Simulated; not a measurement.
# Ta4Br: from a guess to a relaxed structure, part 3 of 3

The task: take a trial cell of Ta4Br to zero force and stress.

DFT PBE, scalar-relativistic, plane waves, PAW. The steps go on from the part before.

### 6 Full relaxation

The end of the coarse run is made exact in the group found at a tolerance of 0.06 Å and reduced to its primitive cell.

input.yaml

```yaml
crystal:
  lattice:
    - [4.6845694204, 0.0, 0.0]
    - [0.0, 4.6845694204, 0.0]
    - [0.0, 0.0, 4.6845694204]
  atoms:
    - { symbol: Ta, position: [0.0, 0.5, 0.5] }
    - { symbol: Ta, position: [0.5, 0.5, 0.0] }
    - { symbol: Ta, position: [0.5, 0.0, 0.5] }
    - { symbol: Ta, position: [0.0, 0.0, 0.0] }
    - { symbol: Br, position: [0.5, 0.5, 0.5] }
basis:
  ecutwfc: 420
kpoints:
  mp_grid: { grid: [8, 8, 8] }
hamiltonian:
  xc: pbe
scf:
  occupations: { method: gaussian, width: 0.1 }
output:
  forces: true
  stress: true
  eigenvalues: true
relax:
  adjacent_minimum: "off"
  f_tol: 0.01
  max_steps: 80
  cell: { stress_tol: 0.05 }
```

Started as:

```console
$ dft run input.yaml --threads 1 --pin off --max-ram 2560MiB --backend cpu --events-out ev --progress --plain --runs-dir out
```

Output:

```text
Warning: RAYON_NUM_THREADS=1 ignored (pool sized by the plan → 1); use --threads N
Engine: dft, aarch64-unknown-linux-gnu
Pseudopotentials: kind: paw
Pseudopotential: Ta, paw, valence charge 13, recommended cutoff 420 eV (normal), Ta.paw
Pseudopotential: Br, paw, valence charge 7, recommended cutoff 420 eV (normal), Br.paw
Functional definition: PBE
  parameter kappa = 0.804
  parameter beta = 0.06672455060314922
  exchange = pbe_x(kappa = kappa, mu = beta*pi^2/3)
  correlation = pbe_c(beta = beta)
Crystal: 5 atoms, lattice volume = 102.804 Å³
Basis set: ecut = 420 eV, 2007 PW (Γ), exchange–correlation on 64×64×64 points (8 copies of the dense FFT grid, shifted against one another)
Bands: 36, of which v1, the nominal top of the filled ones, is band 30 counted from 1 (29 counted from 0)
Symmetry: 48 space group operations
Space group: Pm-3m (ITA 221), of the structure as read, at distance tolerance 4.7e-5 Å
k-points: 35 of 512
Non-local potential: Ta, projectors of the file, l = 0: 3, l = 1: 2, l = 2: 2, l = 3: 1
Non-local potential: Br, projectors of the file, l = 0: 2, l = 1: 2, l = 2: 2
PAW form: soft (Blöchl's): semilocal exchange-correlation on the pseudo side does not see the compensation charge
PAW one-centre angular grid: Ta, 590 points (default); XC on 64 Gauss nodes
PAW one-centre angular grid: Br, 110 points (default); XC on 64 Gauss nodes
Initial density: superposition of atomic densities (neutral atoms: chi_scale 0, normalization atom), corrected by the library's trained network
Initial wavefunctions: pseudopotential atomic-orbital guess
Functional: x = pbe(κ = 0.804, μ = 0.2195149727645171), c = pbe(β = 0.06672455060314922)
SCF iter   1: F=—  HF=-42504.923802 eV  |F-HF|=—  |Δ(HF+E_count)|=         —  Δρ=1.80e-2  dr2=8.34e-1  ethr=1.77e-3  ⟨swp⟩=6.3  Hψ=5317  notcnv=0
preconditioner: auto → Kerker (q_TF=auto, 2.487 Å⁻¹)  [metal: Δε(μ)=0.040 eV  Ē_g=4.973 eV  σ=0.100 eV  W_gap=0.21  n_scr=26 (ndim 8)  ℏωp=18.3 eV  f_vac=0.000  D(μ)=5.84/eV (n_scr^D=56)]
SCF iter   2: F=—  HF=-42504.851365 eV  |F-HF|=—  |Δ(HF+E_count)|=   7.24e-2  Δρ=8.36e-3  dr2=1.63e-1  ethr=1.41e-3  ⟨swp⟩=1.2  Hψ=1551  notcnv=0  defer=1
SCF iter   3: F=—  HF=-42504.835580 eV  |F-HF|=—  |Δ(HF+E_count)|=   1.58e-2  Δρ=1.31e-3  dr2=1.87e-3  ethr=2.76e-4  ⟨swp⟩=2.0  Hψ=1384  notcnv=0  defer=2
SCF iter   4: F=—  HF=-42504.835531 eV  |F-HF|=—  |Δ(HF+E_count)|=   4.90e-5  Δρ=4.50e-4  dr2=5.63e-4  ethr=3.16e-6  ⟨swp⟩=2.0  Hψ=1696  notcnv=0  defer=2
SCF iter   5: F=—  HF=-42504.835486 eV  |F-HF|=—  |Δ(HF+E_count)|=   4.52e-5  Δρ=1.01e-4  dr2=2.12e-5  ethr=9.55e-7  ⟨swp⟩=1.9  Hψ=1349  notcnv=0  defer=2
SCF iter   6: F=—  HF=-42504.835707 eV  |F-HF|=—  |Δ(HF+E_count)|=   2.21e-4  Δρ=2.42e-5  dr2=1.19e-6  ethr=3.60e-8  ⟨swp⟩=2.0  Hψ=1614  notcnv=0  defer=17
SCF iter   7: F=-42504.835707 eV  HF=-42504.835707 eV  |F-HF|=2.52e-8  |Δ(HF+E_count)|=   1.86e-7  Δρ=4.12e-6  dr2=3.63e-8  ethr=1.69e-10  ⟨swp⟩=10.4  Hψ=5751  notcnv=0
SCF 1 converged in 7 iterations: F = -42504.835707 eV  dr2 = 3.63e-8
relax step   1: F+E_penalty+E_count = -42504.83570694 eV  Δ(F+E_penalty+E_count) = +0.000e0 eV  max|allowed force component| = 2.829e-29 eV/Å  Δτ_max = 0.0000 Å  P = -0.170 GPa  Ω = 102.804 Å³  (7 SCF iters, dr2 threshold 1.00e-7 eV, accepted)
Crystal: 5 atoms, lattice volume = 102.615 Å³
Initial density: handed on by an earlier stage of this run
Initial wavefunctions: those handed on with the density
iter 1 solved again at ethr=9.95e-9 eV; its pass at ethr=3.10e-3 eV (dr2=5.87e-6 eV) is discarded
SCF iter   1: F=—  HF=-42504.835561 eV  |F-HF|=—  |Δ(HF+E_count)|=         —  Δρ=6.50e-5  dr2=5.53e-6  ethr=9.95e-9  ⟨swp⟩=3.1  Hψ=7171  notcnv=0
preconditioner: auto → Kerker (q_TF=auto, 2.488 Å⁻¹)  [metal: Δε(μ)=0.021 eV  Ē_g=4.965 eV  σ=0.100 eV  W_gap=0.12  n_scr=26 (ndim 8)  ℏωp=18.3 eV  f_vac=0.000  D(μ)=6.55/eV (n_scr^D=80)]
SCF iter   2: F=—  HF=-42504.835785 eV  |F-HF|=—  |Δ(HF+E_count)|=   2.25e-4  Δρ=3.54e-5  dr2=1.79e-6  ethr=9.37e-9  ⟨swp⟩=2.0  Hψ=1582  notcnv=0
SCF iter   3: F=—  HF=-42504.835785 eV  |F-HF|=—  |Δ(HF+E_count)|=   5.44e-7  Δρ=7.08e-6  dr2=7.47e-8  ethr=3.04e-9  ⟨swp⟩=2.0  Hψ=1741  notcnv=0
iter 4 did not close the SCF: its close was put off for the readings that it lacked (scf_convergence_deferred on its scf_iter line)
SCF iter   4: F=-42504.835785 eV  HF=-42504.835785 eV  |F-HF|=2.25e-9  |Δ(HF+E_count)|=   1.36e-8  Δρ=2.18e-6  dr2=5.87e-9  ethr=1.27e-10  ⟨swp⟩=2.0  Hψ=1731  notcnv=0
iter 5 did not close the SCF: its close was put off for the readings that it lacked (scf_convergence_deferred on its scf_iter line)
SCF iter   5: F=-42504.835785 eV  HF=-42504.835785 eV  |F-HF|=1.60e-10  |Δ(HF+E_count)|=  9.17e-10  Δρ=4.26e-7  dr2=2.92e-10  ethr=9.95e-12  ⟨swp⟩=2.0  Hψ=1573  notcnv=0
SCF iter   6: F=-42504.835785 eV  HF=-42504.835785 eV  |F-HF|=1.46e-11  |Δ(HF+E_count)|=  5.09e-11  Δρ=1.12e-7  dr2=1.44e-11  ethr=1.00e-12  ⟨swp⟩=1.9  Hψ=3179  notcnv=0
SCF 2 converged in 6 iterations: F = -42504.835785 eV  dr2 = 1.44e-11
relax step   2: F+E_penalty+E_count = -42504.83578474 eV  Δ(F+E_penalty+E_count) = -7.780e-5 eV  max|allowed force component| = 1.344e-29 eV/Å  Δτ_max = 0.0000 Å  P = +0.127 GPa  Ω = 102.615 Å³  energy of the carried Pulay correction = +5.188e-5 eV  (6 SCF iters, dr2 threshold 7.20e-8 eV, accepted)
Crystal: 5 atoms, lattice volume = 102.695 Å³
iter 1 solved again at ethr=1.51e-9 eV; its pass at ethr=3.10e-3 eV (dr2=8.93e-7 eV) is discarded
SCF iter   1: F=—  HF=-42504.835570 eV  |F-HF|=—  |Δ(HF+E_count)|=         —  Δρ=2.52e-5  dr2=8.24e-7  ethr=1.51e-9  ⟨swp⟩=3.1  Hψ=7145  notcnv=0
preconditioner: auto → Kerker (q_TF=auto, 2.488 Å⁻¹)  [metal: Δε(μ)=0.021 eV  Ē_g=4.962 eV  σ=0.100 eV  W_gap=0.12  n_scr=26 (ndim 8)  ℏωp=18.3 eV  f_vac=0.000  D(μ)=6.55/eV (n_scr^D=80)]
SCF iter   2: F=—  HF=-42504.835795 eV  |F-HF|=—  |Δ(HF+E_count)|=   2.25e-4  Δρ=1.65e-5  dr2=3.83e-7  ethr=1.40e-9  ⟨swp⟩=2.0  Hψ=2147  notcnv=0
iter 3 did not close the SCF: its close was put off for the readings that it lacked (scf_convergence_deferred on its scf_iter line)
SCF iter   3: F=-42504.835794 eV  HF=-42504.835794 eV  |F-HF|=1.59e-8  |Δ(HF+E_count)|=   1.08e-7  Δρ=4.31e-6  dr2=2.62e-8  ethr=6.48e-10  ⟨swp⟩=2.0  Hψ=1748  notcnv=0
iter 4 did not close the SCF: its close was put off for the readings that it lacked (scf_convergence_deferred on its scf_iter line)
SCF iter   4: F=-42504.835794 eV  HF=-42504.835794 eV  |F-HF|=2.66e-9  |Δ(HF+E_count)|=  2.40e-10  Δρ=2.09e-6  dr2=5.42e-9  ethr=4.45e-11  ⟨swp⟩=1.2  Hψ=1267  notcnv=0
iter 5 did not close the SCF: its close was put off for the readings that it lacked (scf_convergence_deferred on its scf_iter line)
SCF iter   5: F=-42504.835794 eV  HF=-42504.835794 eV  |F-HF|=1.46e-11  |Δ(HF+E_count)|=  3.57e-10  Δρ=3.01e-7  dr2=8.88e-11  ethr=9.18e-12  ⟨swp⟩=2.2  Hψ=1630  notcnv=0
SCF iter   6: F=-42504.835794 eV  HF=-42504.835794 eV  |F-HF|=0.00e0  |Δ(HF+E_count)|=  7.28e-12  Δρ=1.44e-7  dr2=1.96e-11  ethr=1.00e-12  ⟨swp⟩=2.0  Hψ=3023  notcnv=0
SCF 3 converged in 6 iterations: F = -42504.835794 eV  dr2 = 1.96e-11
relax step   3: F+E_penalty+E_count = -42504.83579441 eV  Δ(F+E_penalty+E_count) = -9.663e-6 eV  max|allowed force component| = 6.416e-30 eV/Å  Δτ_max = 0.0000 Å  P = -0.000 GPa  Ω = 102.695 Å³  energy of the carried Pulay correction = +2.972e-5 eV  (6 SCF iters, dr2 threshold 4.01e-8 eV, accepted)
Initial wavefunctions: pseudopotential atomic-orbital guess (no wavefunctions were taken with the density)
iter 1 solved again at ethr=4.78e-7 eV; its pass at ethr=3.10e-3 eV (dr2=2.82e-4 eV) is discarded
SCF iter   1: F=—  HF=-42504.835557 eV  |F-HF|=—  |Δ(HF+E_count)|=         —  Δρ=6.41e-6  dr2=4.36e-8  ethr=4.78e-7  ⟨swp⟩=3.8  Hψ=8747  notcnv=0
eigensolver tolerance schedule: the retry pair's looser diagonalisation over-reported the residual by 6469.98 of it (diagonalisation noise at 448.76 of the residual, at the tolerance the schedule requests for it); recorded, not acted on — ethr = c·dr2/N_el stays at c = 1.0e-1
SCF iter   2: F=—  HF=-42504.835778 eV  |F-HF|=—  |Δ(HF+E_count)|=   2.20e-4  Δρ=3.08e-6  dr2=1.18e-8  ethr=7.39e-11  ⟨swp⟩=3.7  Hψ=3029  notcnv=0
SCF iter   3: F=—  HF=-42504.835778 eV  |F-HF|=—  |Δ(HF+E_count)|=  4.37e-11  Δρ=2.10e-6  dr2=5.03e-9  ethr=2.00e-11  ⟨swp⟩=1.0  Hψ=1260  notcnv=0
SCF iter   4: F=—  HF=-42504.835778 eV  |F-HF|=—  |Δ(HF+E_count)|=  4.22e-10  Δρ=3.98e-6  dr2=2.16e-8  ethr=8.53e-12  ⟨swp⟩=2.0  Hψ=2197  notcnv=0  recentre
SCF iter   5: F=—  HF=-42504.835778 eV  |F-HF|=—  |Δ(HF+E_count)|=  3.20e-10  Δρ=5.22e-7  dr2=3.00e-10  ethr=8.53e-12  ⟨swp⟩=2.0  Hψ=2075  notcnv=0
SCF iter   6: F=-42504.835778 eV  HF=-42504.835778 eV  |F-HF|=0.00e0  |Δ(HF+E_count)|=  7.28e-12  Δρ=1.07e-7  dr2=1.09e-11  ethr=1.00e-12  ⟨swp⟩=4.9  Hψ=5074  notcnv=0
SCF 4 converged in 6 iterations: F = -42504.835778 eV  dr2 = 1.09e-11
relax step   4: F+E_penalty+E_count = -42504.83577770 eV  Δ(F+E_penalty+E_count) = +1.671e-5 eV  max|allowed force component| = 1.062e-29 eV/Å  Δτ_max = 0.0000 Å  P = -0.001 GPa  Ω = 102.695 Å³  stress off target by 6.23e-4 GPa  SCF on the basis re-selected at this cell (its energy is not comparable with the rows above)  (6 SCF iters)
basis re-selected at this cell: Δ(F+E_penalty+E_count) = +1.671e-5 eV, ΔP = -0.000 GPa vs the last step (what re-selecting the basis moved, of the pressure what is left beyond the Pulay correction that the steps carried, after the strain that the cell walked since its last selection, with what the two solves' SCF thresholds leave and, on support functions, any second-order correction that the steps lacked; it is no measure of the basis error at this ecutwfc). This SCF's stress stands 6.23e-4 GPa from its target on what of the cell is left free (relax.cell.stress_tol is 5.00e-2 GPa) and its largest allowed force component is 1.06e-29 eV/Å (relax.f_tol is 1.00e-2 eV/Å): within both
SCF converged after 6 iterations
Free energy (F): -42504.835778 eV
Harris-Foulkes:  -42504.835778 eV  (|F-HF|=0.00e0)
Internal energy: -42504.803001 eV  (E = F + TS)
E sigma→0 (E₀):  -42504.819389 eV
Entropy (-TS):   -0.032777 eV (-6.555 meV/atom)
Fermi energy:    15.560856 eV
--- Per-component energies (eV) ---
  E_band       = -604.494739
  E_kinetic    = 1599.089798
  E_local      = -3005.884412  (includes V_loc(G=0)·N_el)
  E_nonlocal   = 127.719033
  E_hartree    = 1027.229556
  E_xc         = -1136.087612
  E_vxc        = -917.063523  (∫ρ·V_xc dr)
  E_paw        = -35833.028513  (= ΣΔE_a)
  E_vpaw       = -462.815441  (= ΣTr[D̂ρ^β])
  E_aug_tail   = 0.000638  (compensation charges beyond the density's cutoff)
  E_ewald      = -5283.841490
  E_smearing   = -0.032777  (= −TS)
  E_closure    = -0.000000  (closes the sum)
  Σ components = -42504.835778   (vs F -42504.835778, Δ=0.00e0)
--- Forces (eV/Å), atoms counted from 1 ---
  atom   1  Ta     0.00000000     0.00000000    -0.00000000
  atom   2  Ta     0.00000000    -0.00000000     0.00000000
  atom   3  Ta     0.00000000     0.00000000     0.00000000
  atom   4  Ta     0.00000000     0.00000000     0.00000000
  atom   5  Br     0.00000000     0.00000000     0.00000000
  max |Σ_I F_I| component: 2.05e-29 eV/Å
--- Stress (GPa, compression-positive) ---
       -0.000623       0.000000      -0.000000
        0.000000      -0.000623      -0.000000
       -0.000000      -0.000000      -0.000623
  P = ⅓ Tr σ = -0.0006 GPa (-0.006 kbar)
--- Band table (eV; the first three rows and the last of 35) ---
  k-point 0: bands = ["-53.1620", "-52.8007", "-52.7765", "-52.7765", "-19.8303", "-19.8303", "-19.8303", "-19.5483", "-19.5483", "-19.5483", "-19.1444", "-19.1444", "-19.1444", "-19.1237", "-19.1237", "-19.1237", "-5.5681", "8.1297", "8.1297", "8.1297", "9.1785", "11.8192", "11.8192", "11.8192", "12.1986", "12.1986", "15.0170", "15.0170", "15.0784", "15.0784", "15.0784", "18.3457", "18.3457", "18.3613", "18.3613", "18.3613"]
  k-point 1: bands = ["-53.1619", "-52.8000", "-52.7773", "-52.7765", "-19.8301", "-19.8272", "-19.8272", "-19.5475", "-19.5475", "-19.5463", "-19.1459", "-19.1459", "-19.1448", "-19.1331", "-19.1264", "-19.1264", "-5.4848", "7.5724", "8.0553", "8.0553", "9.3782", "11.8771", "11.9990", "11.9990", "12.2859", "12.3275", "14.9453", "15.0307", "15.1635", "15.1635", "15.3816", "17.6703", "17.7257", "17.7257", "18.2951", "18.3094"]
  k-point 2: bands = ["-53.1618", "-52.7978", "-52.7797", "-52.7765", "-19.8300", "-19.8194", "-19.8194", "-19.5459", "-19.5459", "-19.5404", "-19.1564", "-19.1491", "-19.1491", "-19.1458", "-19.1333", "-19.1333", "-5.2742", "6.5264", "7.8935", "7.8935", "9.8330", "12.0355", "12.3562", "12.4498", "12.4498", "12.6889", "14.6151", "15.0619", "15.3883", "15.3883", "15.6634", "16.8999", "16.8999", "16.9527", "17.9386", "18.1361"]
  k-point 34: bands = ["-53.1615", "-52.7848", "-52.7848", "-52.7848", "-20.2366", "-19.6096", "-19.6096", "-19.5874", "-19.5874", "-19.5874", "-19.2135", "-19.2135", "-19.2135", "-19.0594", "-19.0594", "-19.0594", "-3.6409", "4.8742", "4.8742", "4.8742", "11.5862", "12.9396", "12.9396", "12.9396", "14.7839", "14.7839", "14.7839", "15.0751", "15.0751", "15.0751", "15.5698", "15.5698", "17.8927", "17.8927", "17.8927", "18.8058"]
--- Relaxed structure (3 steps of the walk, 3 accepted, 1 SCFs on fresh bases) ---
  F+E_penalty+E_count = -42504.83577770 eV   max|allowed force component| = 1.062e-29 eV/Å   (the final SCF, on the basis selected at the relaxed cell)
  cell:  # Å, volume = 102.6953 Å³
    - [4.682921707828399, 2.3270086168878008e-34, 2.407412430484045e-35]
    - [2.3270086168878008e-34, 4.682921707828399, -4.012354050806741e-36]
    - [2.407412430484045e-35, -4.012354050806741e-36, 4.682921707828399]
  atoms:
    - { symbol: Ta, position: [-5.620809748751107e-38, 0.5, 0.5] }
    - { symbol: Ta, position: [0.5, 0.5, 8.029728217554014e-39] }
    - { symbol: Ta, position: [0.5, -1.2713736343586027e-38, 0.5] }
    - { symbol: Ta, position: [5.085494524286838e-38, 3.4126344898079154e-38, -3.8810353022557685e-38] }
    - { symbol: Br, position: [0.5, 0.5, 0.5] }
```

It took 22 s on 1 thread of Arm Neoverse V2, shared host; peak memory 0.4 GiB.

Relaxation path:

```csv
step,E - E(step 1) (eV/cell),largest force component (eV/Å),pressure (GPa),volume (Å³)
1,0.0000,0.0000,-0.17,102.80
2,-0.0001,0.0000,0.13,102.61
3,-0.0001,0.0000,0.00,102.70
4,-0.0001,0.0000,0.00,102.70
```

Step 1 is the start. Step 4 repeats the geometry before it on a plane-wave basis chosen anew for that cell, so its energy need not be comparable with the rows above.

|  | before | after | change |
| --- | --- | --- | --- |
| a (Å) | 4.685 | 4.683 | 0.0 % |
| b (Å) | 4.685 | 4.683 | 0.0 % |
| c (Å) | 4.685 | 4.683 | 0.0 % |
| volume (Å³/atom) | 20.56 | 20.54 | -0.1 % |
| shortest distance (Å) | 2.342 | 2.341 | 0.0 % |
| space group (0.01 Å) | Pm-3m | Pm-3m | same |

The run keeps the 48 symmetry operations of the start, so it could not have lowered the symmetry.

### 7 Variant: xc_grid 4

input.yaml

```yaml
crystal:
  lattice:
    - [4.6829217078, 0.0, 0.0]
    - [0.0, 4.6829217078, 0.0]
    - [0.0, 0.0, 4.6829217078]
  atoms:
    - { symbol: Ta, position: [0.0, 0.5, 0.5] }
    - { symbol: Ta, position: [0.5, 0.5, 0.0] }
    - { symbol: Ta, position: [0.5, 0.0, 0.5] }
    - { symbol: Ta, position: [0.0, 0.0, 0.0] }
    - { symbol: Br, position: [0.5, 0.5, 0.5] }
basis:
  ecutwfc: 420
  xc_grid: 4
kpoints:
  mp_grid: { grid: [8, 8, 8] }
hamiltonian:
  xc: pbe
scf:
  occupations: { method: gaussian, width: 0.1 }
output:
  forces: true
  eigenvalues: true
  stress: true
```

Started as:

```console
$ dft run input.yaml --threads 1 --pin off --max-ram 2560MiB --backend cpu --events-out ev --progress --plain --runs-dir out
```

Output, cut to the lines that bear on the results:

```text
Warning: RAYON_NUM_THREADS=1 ignored (pool sized by the plan → 1); use --threads N
[...]
[... 4 set-up lines as earlier in the session ...]
[...]
Crystal: 5 atoms, lattice volume = 102.695 Å³
[...]
  atom   2  Ta     0.00000000    -0.00000000     0.00000000
  atom   3  Ta    -0.00000000    -0.00000000    -0.00000000
  atom   4  Ta    -0.00000000     0.00000000    -0.00000000
  atom   5  Br     0.00000000    -0.00000000     0.00000000
[...]
--- Stress (GPa, compression-positive) ---
       -0.000310      -0.000000      -0.000000
       -0.000000      -0.000310       0.000000
        0.000000       0.000000      -0.000310
  P = ⅓ Tr σ = -0.0003 GPa (-0.003 kbar)
--- Band table (eV; the first three rows and the last of 35) ---
[...]
```

Wall time 5.3 s (1 thread of Arm Neoverse V2, shared host); peak memory 0.47 GiB.

```
    run     ending  energy change  pressure (GPa)  gap (eV)  force (eV/Å)  cycles   time
 step 6  converged              0             0.0      0.00          0.00       -   22 s
variant  converged   0.0 meV/atom             0.0      0.00          0.00       7  5.3 s
```

Changing the numerical grids leaves the energy as it was (0.0 meV/atom).

### 8 Outcome

The summary covers parts 1 to 3. Changes of volume or cell count from the first structure of part 1.

```
                              quantity                                                                      value
symmetry at the end (tolerance 0.05 Å)                                                space group Pm-3m (No. 221)
                     conventional cell  a = 4.683 Å, b = 4.683 Å, c = 4.683 Å, α = 90.00°, β = 90.00°, γ = 90.00°
                                volume                                                              20.54 Å³/atom
              energy over the elements                                                              +1.47 eV/atom
                       gap on the mesh                                                               none (metal)
```

**Reading.** The space group Pm-3m (No. 221) is kept, and the volume per atom grows by 13.7 % from the first guess. With a positive formation energy it can't be a ground state. No finished test with a distortion of lower symmetry is shown, so the end may be a saddle point. The runs treat Ta without spin-orbit coupling. A spin-polarised run here lost its starting moments, which speaks against magnetism, though one start doesn't rule it out. Other magnetic orders were not searched.
